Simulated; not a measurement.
# N2 with CH3I: superposition error and deformation, part 2 of 3

Gaussian basis. The steps go on from the part before.

**13. CCSD(T)/def2-TZVPPD**

The inputs:

a/in.yaml

```yaml
crystal:
  periodic: [false, false, false]
  atoms:
    - {symbol: N, position_ang: [0.101995, 0.290140, -3.387192]}
    - {symbol: N, position_ang: [-0.223827, -0.189138, -2.464935]}
basis:
  gaussian: {orbitals: "def2-TZVPPD.json"}
correlation: {method: ccsd_t}
```

b/in.yaml

```yaml
crystal:
  periodic: [false, false, false]
  atoms:
    - {symbol: C, position_ang: [-0.112031, -0.197875, 1.218151]}
    - {symbol: I, position_ang: [1.156078, 1.453315, 0.773872]}
    - {symbol: H, position_ang: [-0.446010, -0.615837, 0.273621]}
    - {symbol: H, position_ang: [0.471022, -0.917294, 1.784637]}
    - {symbol: H, position_ang: [-0.947227, 0.176688, 1.801745]}
basis:
  gaussian: {orbitals: "def2-TZVPPD.json"}
correlation: {method: ccsd_t}
```

The same command starts each run, in its folder.

On the command line:

```sh
> dft run in.yaml --threads 4 --pin off --events-out ev --progress --plain --max-ram 9574MiB
```

Log of a (excerpt; [...] marks lines left out):

```text
Functional definition: HF
  name "HF"
  cite "Fock, Z. Phys. 61, 126 (1930) doi:10.1007/BF01340294"
  parent pbe
[...]
478 factors; integrals over basis functions are off by at most 8.4e-4 eV
[...]
mean field -2965.76694295 eV, -108.9899248845 hartree, gradient 6.9e-7 eV, S^2 0.000000; 0 other end points of the search recorded, 0 dependent functions left out
2 core orbitals not correlated: weight in the atoms' cores, before any rotation towards them, 1.000 or more for the frozen orbitals, at most 0.000 for the correlated occupied ones
reference -2965.76694295 eV, -108.9899248845 hartree; 5, 5 occupied and 67, 67 virtual orbitals, 478 factors
second order -10.10327745 eV of doubles, -0.00000000 eV of singles
cycle   1  -9.66138628 eV  change    4.4e-1 eV  update   8.1e-2
[...]
cycle   8  -10.07992780 eV  change   -7.3e-6 eV  update   6.6e-6
perturbative correction -0.49635804 eV, -0.0182408216 hartree
Total energy: -2976.34322880 eV, -109.3785962203 hartree
```

Output in b (excerpt; [...] marks lines left out):

```text
[... 4 set-up lines as earlier in the session ...]
[...]
1018 factors; integrals over basis functions are off by at most 8.7e-4 eV
[...]
mean field -9150.92104476 eV, -336.2901456779 hartree, gradient 2.0e-6 eV, S^2 0.000000; 0 other end points of the search recorded, 0 dependent functions left out
5 core orbitals not correlated: weight in the atoms' cores, before any rotation towards them, 1.000 or more for the frozen orbitals, at most 0.000 for the correlated occupied ones
reference -9150.92104476 eV, -336.2901456779 hartree; 12, 12 occupied and 130, 130 virtual orbitals, 1018 factors
second order -18.62734559 eV of doubles, -0.00000000 eV of singles
cycle   1  -17.78903096 eV  change    8.4e-1 eV  update   7.8e-2
[...]
cycle   8  -18.25886736 eV  change    5.9e-6 eV  update   1.8e-5
perturbative correction -0.48399567 eV, -0.0177865129 hartree
Total energy: -9169.66390779 eV, -336.9789331899 hartree
```

Wall times: 0.4 s (a), 13 s (b) on 4 threads of Arm Neoverse V1, shared host; peak memory 1.1 GiB.

**14. Relaxing N2 alone**

The input, relax-a/in.yaml:

```yaml
crystal:
  periodic: [false, false, false]
  atoms:
    - {symbol: N, position_ang: [0.101995, 0.290140, -3.387192]}
    - {symbol: N, position_ang: [-0.223827, -0.189138, -2.464935]}
basis:
  gaussian: {orbitals: def2-TZVP}
hamiltonian: {xc: pbe0, dispersion: d4}
relax: {f_tol: 0.005, max_steps: 200}
```

On the command line:

```sh
> dft run in.yaml --threads 4 --pin off --events-out ev --progress --plain --max-ram 9574MiB
```

Standard output (excerpt; [...] marks lines left out):

```text
[... 5 set-up lines as earlier in the session ...]
[...]
310 factors; their error is unknown
[...]
mean field -2978.18540184 eV, -109.4462948309 hartree, gradient 3.9e-6 eV, S^2 0.000000; 0 other end points of the search recorded, 0 dependent functions left out
[...]
reference -2978.18542245 eV, -109.4462955884 hartree; 7, 7 occupied and 55, 55 virtual orbitals, 310 factors
Total energy: -2978.19341170 eV, -109.4465891880 hartree
Atom 0 at     0.102032     0.290195    -3.387297 Å, force    -0.000001    -0.000002     0.000004 eV/Å
Atom 1 at    -0.223864    -0.189193    -2.464830 Å, force     0.000001     0.000002    -0.000004 eV/Å
Dipole moment:    -0.000000     0.000000    -0.000000 e Å
```

It took 0.7 s on 4 threads of Arm Neoverse V1, shared host.

Relaxation path:

| step | energy from step 1 (eV) | largest force component (eV/Å) |
| --- | --- | --- |
| 1 | 0.0000 | 0.0334 |
| 2 | 0.0000 | 0.0062 |
| 3 | 0.0000 | 0.0000 |

The bond:

| bond | before (Å) | after (Å) | change (Å) |
| --- | --- | --- | --- |
| N1–N2 | 1.089 | 1.089 | +0.000 |

**15. Relaxing CH3I alone**

The input, relax-b/in.yaml:

```yaml
crystal:
  periodic: [false, false, false]
  atoms:
    - {symbol: C, position_ang: [-0.112031, -0.197875, 1.218151]}
    - {symbol: I, position_ang: [1.156078, 1.453315, 0.773872]}
    - {symbol: H, position_ang: [-0.446010, -0.615837, 0.273621]}
    - {symbol: H, position_ang: [0.471022, -0.917294, 1.784637]}
    - {symbol: H, position_ang: [-0.947227, 0.176688, 1.801745]}
basis:
  gaussian: {orbitals: def2-TZVP}
hamiltonian: {xc: pbe0, dispersion: d4}
relax: {f_tol: 0.005, max_steps: 200}
```

On the command line:

```sh
> dft run in.yaml --threads 4 --pin off --events-out ev --progress --plain --max-ram 9574MiB
```

Standard output (excerpt; [...] marks lines left out):

```text
[... 5 set-up lines as earlier in the session ...]
[...]
730 factors; their error is unknown
[...]
mean field -9186.41537423 eV, -337.5945382271 hartree, gradient 3.3e-5 eV, S^2 0.000000; 0 other end points of the search recorded, 0 dependent functions left out
[...]
Atom 1 at     1.157036     1.454501     0.774468 Å, force    -0.000035    -0.000047     0.000028 eV/Å
Atom 2 at    -0.447187    -0.617478     0.275099 Å, force     0.000050     0.000053     0.000263 eV/Å
Atom 3 at     0.470815    -0.917548     1.783707 Å, force    -0.000168     0.000184    -0.000213 eV/Å
Atom 4 at    -0.947484     0.176419     1.800908 Å, force     0.000223    -0.000115    -0.000216 eV/Å
Dipole moment:    -0.215397    -0.280440     0.075295 e Å
```

Wall time 3.6 s (4 threads of Arm Neoverse V1, shared host).

Step by step:

| step | energy from step 1 (eV) | largest force component (eV/Å) |
| --- | --- | --- |
| 1 | 0.0000 | 0.0160 |
| 2 | 0.0000 | 0.0147 |
| 3 | -0.0001 | 0.0123 |
| 4 | -0.0001 | 0.0003 |

Close pairs (by a distance rule), those that changed most:

| bond | before (Å) | after (Å) | change (Å) |
| --- | --- | --- | --- |
| C1–I2 | 2.129 | 2.129 | +0.000 |
| C1–H3 | 1.086 | 1.086 | +0.000 |
| C1–H4 | 1.086 | 1.086 | +0.000 |
| C1–H5 | 1.086 | 1.086 | +0.000 |

**16. PBE-D4/def2-TZVPPD**

The input, free-a/in.yaml:

```yaml
crystal:
  periodic: [false, false, false]
  atoms:
    - {symbol: N, position_ang: [0.102032, 0.290195, -3.387297]}
    - {symbol: N, position_ang: [-0.223864, -0.189193, -2.464830]}
basis:
  gaussian: {orbitals: "def2-TZVPPD.json"}
hamiltonian: {xc: pbe, dispersion: d4}
```

The input, free-b/in.yaml:

```yaml
crystal:
  periodic: [false, false, false]
  atoms:
    - {symbol: C, position_ang: [-0.111348, -0.196897, 1.217844]}
    - {symbol: I, position_ang: [1.157036, 1.454501, 0.774468]}
    - {symbol: H, position_ang: [-0.447187, -0.617478, 0.275099]}
    - {symbol: H, position_ang: [0.470815, -0.917548, 1.783707]}
    - {symbol: H, position_ang: [-0.947484, 0.176419, 1.800908]}
basis:
  gaussian: {orbitals: "def2-TZVPPD.json"}
hamiltonian: {xc: pbe, dispersion: d4}
```

One command serves all of them, each in its own folder.

On the command line:

```sh
> dft run in.yaml --threads 4 --pin off --events-out ev --progress --plain --max-ram 9574MiB
```

free-a printed (excerpt; [...] marks lines left out):

```text
[... 4 set-up lines as earlier in the session ...]
[...]
358 factors; their error is unknown
[...]
mean field -2978.34674748 eV, -109.4522241738 hartree, gradient 2.2e-5 eV, S^2 0.000000; 0 other end points of the search recorded, 0 dependent functions left out
reference -2978.34676966 eV, -109.4522249890 hartree; 7, 7 occupied and 67, 67 virtual orbitals, 358 factors
Total energy: -2978.35665681 eV, -109.4525883350 hartree
```

free-b printed (excerpt; [...] marks lines left out):

```text
[... 4 set-up lines as earlier in the session ...]
[...]
765 factors; their error is unknown
[...]
mean field -9185.53457213 eV, -337.5621693468 hartree, gradient 3.6e-5 eV, S^2 0.000000; 0 other end points of the search recorded, 0 dependent functions left out
reference -9185.53461647 eV, -337.5621709764 hartree; 17, 17 occupied and 130, 130 virtual orbitals, 765 factors
Total energy: -9185.59900252 eV, -337.5645371199 hartree
```

Times: 0.2 s (free-a), 0.75 s (free-b) on 4 threads of Arm Neoverse V1, shared host.

**17. r2SCAN-D4/def2-TZVPPD**

The same edit goes into each in.yaml of step 16 (free-a, free-b):

```diff
-hamiltonian: {xc: pbe, dispersion: d4}
+hamiltonian: {xc: r2scan, dispersion: d4}
```

Each run has its own folder and the same command.

On the command line:

```sh
> dft run in.yaml --threads 4 --pin off --events-out ev --progress --plain --max-ram 9574MiB
```

Output in free-a (excerpt; [...] marks lines left out):

```text
[... 5 set-up lines as earlier in the session ...]
[...]
358 factors; their error is unknown
[...]
mean field -2979.98686953 eV, -109.5124975474 hartree, gradient 2.8e-6 eV, S^2 0.000000; 0 other end points of the search recorded, 0 dependent functions left out
reference -2979.98687577 eV, -109.5124977769 hartree; 7, 7 occupied and 67, 67 virtual orbitals, 358 factors
Total energy: -2979.98909255 eV, -109.5125792422 hartree
```

free-b printed (excerpt; [...] marks lines left out):

```text
[... 5 set-up lines as earlier in the session ...]
[...]
765 factors; their error is unknown
[...]
mean field -9189.89527615 eV, -337.7224222637 hartree, gradient 3.7e-5 eV, S^2 0.000000; 0 other end points of the search recorded, 0 dependent functions left out
reference -9189.89528718 eV, -337.7224226691 hartree; 17, 17 occupied and 130, 130 virtual orbitals, 765 factors
Total energy: -9189.90894790 eV, -337.7229246912 hartree
```

Wall times: 0.55 s (free-a), 1.6 s (free-b) on 4 threads of Arm Neoverse V1, shared host.

**18. PBE0-D4/def2-TZVPPD**

The same edit goes into each in.yaml of step 17 (free-a, free-b):

```diff
-hamiltonian: {xc: r2scan, dispersion: d4}
+hamiltonian: {xc: pbe0, dispersion: d4}
+output: {orbitals: {seedname: orbitals}}
```

The same command starts each run, in its folder.

On the command line:

```sh
> dft run in.yaml --threads 4 --pin off --events-out ev --progress --plain --max-ram 9574MiB
```

Log of free-a (excerpt; [...] marks lines left out):

```text
[... 5 set-up lines as earlier in the session ...]
[...]
358 factors; their error is unknown
[...]
mean field -2978.19948978 eV, -109.4468125533 hartree, gradient 2.8e-6 eV, S^2 0.000000; 0 other end points of the search recorded, 0 dependent functions left out
reference -2978.19950513 eV, -109.4468131174 hartree; 7, 7 occupied and 67, 67 virtual orbitals, 358 factors
Total energy: -2978.20749438 eV, -109.4471067170 hartree
```

free-b printed (excerpt; [...] marks lines left out):

```text
[... 5 set-up lines as earlier in the session ...]
[...]
810 factors; their error is unknown
[...]
mean field -9186.45306630 eV, -337.5959233849 hartree, gradient 4.0e-5 eV, S^2 0.000000; 0 other end points of the search recorded, 0 dependent functions left out
reference -9186.45309560 eV, -337.5959244619 hartree; 17, 17 occupied and 130, 130 virtual orbitals, 810 factors
Total energy: -9186.50640401 eV, -337.5978835099 hartree
```

Times: 0.2 s (free-a), 1 s (free-b) on 4 threads of Arm Neoverse V1, shared host.

**19. B3LYP-D4/def2-TZVPPD**

Each input of step 18 (free-a, free-b) changes in the same lines:

```diff
-hamiltonian: {xc: pbe0, dispersion: d4}
-output: {orbitals: {seedname: orbitals}}
+hamiltonian: {xc: {name: B3LYP}, dispersion: d4}
```

One command serves all of them, each in its own folder.

On the command line:

```sh
> dft run in.yaml --threads 4 --pin off --events-out ev --progress --plain --max-ram 9574MiB
```

free-a printed (excerpt; [...] marks lines left out):

```text
[... 6 set-up lines as earlier in the session ...]
[...]
358 factors; their error is unknown
[...]
mean field -2981.65473390 eV, -109.5737904327 hartree, gradient 1.6e-6 eV, S^2 0.000000; 0 other end points of the search recorded, 0 dependent functions left out
reference -2981.65486916 eV, -109.5737954033 hartree; 7, 7 occupied and 67, 67 virtual orbitals, 358 factors
Total energy: -2981.67089570 eV, -109.5743843680 hartree
```

Log of free-b (excerpt; [...] marks lines left out):

```text
[... 6 set-up lines as earlier in the session ...]
[...]
794 factors; their error is unknown
[...]
mean field -9190.23909684 eV, -337.7350574411 hartree, gradient 2.1e-5 eV, S^2 0.000000; 0 other end points of the search recorded, 0 dependent functions left out
reference -9190.23931217 eV, -337.7350653544 hartree; 17, 17 occupied and 130, 130 virtual orbitals, 794 factors
Total energy: -9190.34569223 eV, -337.7389747493 hartree
```

They took 0.2 s (free-a), 1.2 s (free-b) on 4 threads of Arm Neoverse V1, shared host.

**20. wB97X-V/def2-TZVPPD**

The same edit goes into each in.yaml of step 19 (free-a, free-b):

```diff
-hamiltonian: {xc: {name: B3LYP}, dispersion: d4}
+hamiltonian: {xc: {name: wB97X-V}}
```

One command serves all of them, each in its own folder.

On the command line:

```sh
> dft run in.yaml --threads 4 --pin off --events-out ev --progress --plain --max-ram 9574MiB
```

free-a printed (excerpt; [...] marks lines left out):

```text
[... 5 set-up lines as earlier in the session ...]
[...]
      + integral(e_c_pw_opposite_spin*poly(b97_u_opposite, cos0, cos1)) + vv10(b, c)
358 factors; their error is unknown
78 factors; integrals over basis functions are off by at most 8.6e-5 eV
[...]
mean field -2980.74846821 eV, -109.5404857830 hartree, gradient 2.3e-5 eV, S^2 0.000000; 0 other end points of the search recorded, 0 dependent functions left out
reference -2980.74846706 eV, -109.5404857406 hartree; 7, 7 occupied and 67, 67 virtual orbitals, 358 factors
Total energy: -2980.74846706 eV, -109.5404857406 hartree
```

free-b printed (excerpt; [...] marks lines left out):

```text
[... 5 set-up lines as earlier in the session ...]
[...]
      + integral(e_c_pw_opposite_spin*poly(b97_u_opposite, cos0, cos1)) + vv10(b, c)
794 factors; their error is unknown
238 factors; integrals over basis functions are off by at most 3.8e-5 eV
[...]
mean field -9186.81445896 eV, -337.6092043204 hartree, gradient 6.4e-5 eV, S^2 0.000000; 0 other end points of the search recorded, 0 dependent functions left out
reference -9186.81445716 eV, -337.6092042541 hartree; 17, 17 occupied and 130, 130 virtual orbitals, 794 factors
Total energy: -9186.81445716 eV, -337.6092042541 hartree
```

They took 0.5 s (free-a), 3 s (free-b) on 4 threads of Arm Neoverse V1, shared host.

**21. wB97M-V/def2-TZVPPD**

Each input of step 20 (free-a, free-b) changes in the same lines:

```diff
-hamiltonian: {xc: {name: wB97X-V}}
+hamiltonian: {xc: {name: wB97M-V}}
```

The same command starts each run, in its folder.

On the command line:

```sh
> dft run in.yaml --threads 4 --pin off --events-out ev --progress --plain --max-ram 9574MiB
```

free-a printed (excerpt; [...] marks lines left out):

```text
[... 5 set-up lines as earlier in the session ...]
  # Of w^i u^j: cxij and so on, Table III.
[...]
  gx(w, u) = 1 - cx + cx01*u + cx10*w
[...]
      + integral(e_c_pw_mod_opposite_spin*gos(b97_w_opposite, b97_u_opposite)) + vv10(b, c)
358 factors; their error is unknown
78 factors; integrals over basis functions are off by at most 8.6e-5 eV
[...]
mean field -2981.07707278 eV, -109.5525617779 hartree, gradient 2.5e-5 eV, S^2 0.000000; 0 other end points of the search recorded, 0 dependent functions left out
reference -2981.07710149 eV, -109.5525628330 hartree; 7, 7 occupied and 67, 67 virtual orbitals, 358 factors
Total energy: -2981.07710149 eV, -109.5525628330 hartree
```

Output in free-b (excerpt; [...] marks lines left out):

```text
[... 5 set-up lines as earlier in the session ...]
  # Of w^i u^j: cxij and so on, Table III.
[...]
  gx(w, u) = 1 - cx + cx01*u + cx10*w
[...]
      + integral(e_c_pw_mod_opposite_spin*gos(b97_w_opposite, b97_u_opposite)) + vv10(b, c)
794 factors; their error is unknown
238 factors; integrals over basis functions are off by at most 3.8e-5 eV
[...]
mean field -9186.19862949 eV, -337.5865730046 hartree, gradient 6.4e-5 eV, S^2 0.000000; 0 other end points of the search recorded, 0 dependent functions left out
reference -9186.19868046 eV, -337.5865748778 hartree; 17, 17 occupied and 130, 130 virtual orbitals, 794 factors
Total energy: -9186.19868046 eV, -337.5865748778 hartree
```

They took 0.55 s (free-a), 3.4 s (free-b) on 4 threads of Arm Neoverse V1, shared host.

**22. B2PLYP/def2-TZVPPD**

Each input of step 21 (free-a, free-b) changes in the same lines:

```diff
-hamiltonian: {xc: {name: wB97M-V}}
+hamiltonian: {xc: {name: B2PLYP}}
```

One command serves all of them, each in its own folder.

On the command line:

```sh
> dft run in.yaml --threads 4 --pin off --events-out ev --progress --plain --max-ram 9574MiB
```

Log of free-a (excerpt; [...] marks lines left out):

```text
[... 5 set-up lines as earlier in the session ...]
[...]
478 factors; integrals over basis functions are off by at most 8.4e-4 eV
[...]
mean field -2976.36306668 eV, -109.3793252490 hartree, gradient 1.8e-6 eV, S^2 0.000000; 0 other end points of the search recorded, 0 dependent functions left out
2 core orbitals not correlated: weight in the atoms' cores, before any rotation towards them, 1.000 or more for the frozen orbitals, at most 0.000 for the correlated occupied ones
reference -2976.36315597 eV, -109.3793285303 hartree; 5, 5 occupied and 67, 67 virtual orbitals, 478 factors
second order -12.53917785 eV of doubles, -0.00000000 eV of singles
Total energy: -2979.74873398 eV, -109.5037462277 hartree
```

free-b printed (excerpt; [...] marks lines left out):

```text
[... 5 set-up lines as earlier in the session ...]
[...]
1021 factors; integrals over basis functions are off by at most 8.6e-4 eV
[...]
mean field -9176.01802199 eV, -337.2124425798 hartree, gradient 2.1e-6 eV, S^2 0.000000; 0 other end points of the search recorded, 0 dependent functions left out
5 core orbitals not correlated: weight in the atoms' cores, before any rotation towards them, 1.000 or more for the frozen orbitals, at most 0.000 for the correlated occupied ones
reference -9176.01815326 eV, -337.2124474039 hartree; 12, 12 occupied and 130, 130 virtual orbitals, 1021 factors
second order -21.71623239 eV of doubles, -0.00000000 eV of singles
Total energy: -9181.88153601 eV, -337.4279227455 hartree
```

Times: 0.35 s (free-a), 2 s (free-b) on 4 threads of Arm Neoverse V1, shared host.

**23. BLYP-D4/def2-TZVPPD**

Each input of step 22 (free-a, free-b) changes in the same lines:

```diff
-hamiltonian: {xc: {name: B2PLYP}}
+hamiltonian: {xc: {name: BLYP}, dispersion: d4}
```

One command serves all of them, each in its own folder.

On the command line:

```sh
> dft run in.yaml --threads 4 --pin off --events-out ev --progress --plain --max-ram 9574MiB
```

Output in free-a (excerpt; [...] marks lines left out):

```text
[... 4 set-up lines as earlier in the session ...]
[...]
358 factors; their error is unknown
[...]
mean field -2981.31815128 eV, -109.5614212495 hartree, gradient 2.8e-5 eV, S^2 0.000000; 0 other end points of the search recorded, 0 dependent functions left out
reference -2981.31834375 eV, -109.5614283227 hartree; 7, 7 occupied and 67, 67 virtual orbitals, 358 factors
Total energy: -2981.34192531 eV, -109.5622949289 hartree
```

Log of free-b (excerpt; [...] marks lines left out):

```text
[... 4 set-up lines as earlier in the session ...]
[...]
765 factors; their error is unknown
[...]
mean field -9185.32958908 eV, -337.5546363587 hartree, gradient 3.3e-5 eV, S^2 0.000000; 0 other end points of the search recorded, 0 dependent functions left out
reference -9185.32989066 eV, -337.5546474414 hartree; 17, 17 occupied and 130, 130 virtual orbitals, 765 factors
Total energy: -9185.47640646 eV, -337.5600317980 hartree
```

Times: 0.2 s (free-a), 1 s (free-b) on 4 threads of Arm Neoverse V1, shared host.

**24. revPBE-D4/def2-TZVPPD**

Each input of step 23 (free-a, free-b) changes in the same lines:

```diff
-hamiltonian: {xc: {name: BLYP}, dispersion: d4}
+hamiltonian: {xc: {name: revPBE}, dispersion: d4}
```

The same command starts each run, in its folder.

On the command line:

```sh
> dft run in.yaml --threads 4 --pin off --events-out ev --progress --plain --max-ram 9574MiB
```

Output in free-a (excerpt; [...] marks lines left out):

```text
[... 4 set-up lines as earlier in the session ...]
[...]
358 factors; their error is unknown
[...]
mean field -2980.96048274 eV, -109.5482771730 hartree, gradient 2.1e-5 eV, S^2 0.000000; 0 other end points of the search recorded, 0 dependent functions left out
reference -2980.96051290 eV, -109.5482782815 hartree; 7, 7 occupied and 67, 67 virtual orbitals, 358 factors
Total energy: -2981.00141062 eV, -109.5497812448 hartree
```

Log of free-b (excerpt; [...] marks lines left out):

```text
[... 4 set-up lines as earlier in the session ...]
[...]
765 factors; their error is unknown
[...]
mean field -9188.32505138 eV, -337.6647175679 hartree, gradient 3.8e-5 eV, S^2 0.000000; 0 other end points of the search recorded, 0 dependent functions left out
reference -9188.32511078 eV, -337.6647197508 hartree; 17, 17 occupied and 130, 130 virtual orbitals, 765 factors
Total energy: -9188.53049644 eV, -337.6722675345 hartree
```

Times: 0.2 s (free-a), 0.85 s (free-b) on 4 threads of Arm Neoverse V1, shared host.

(Part 2 of 3 ends here.)
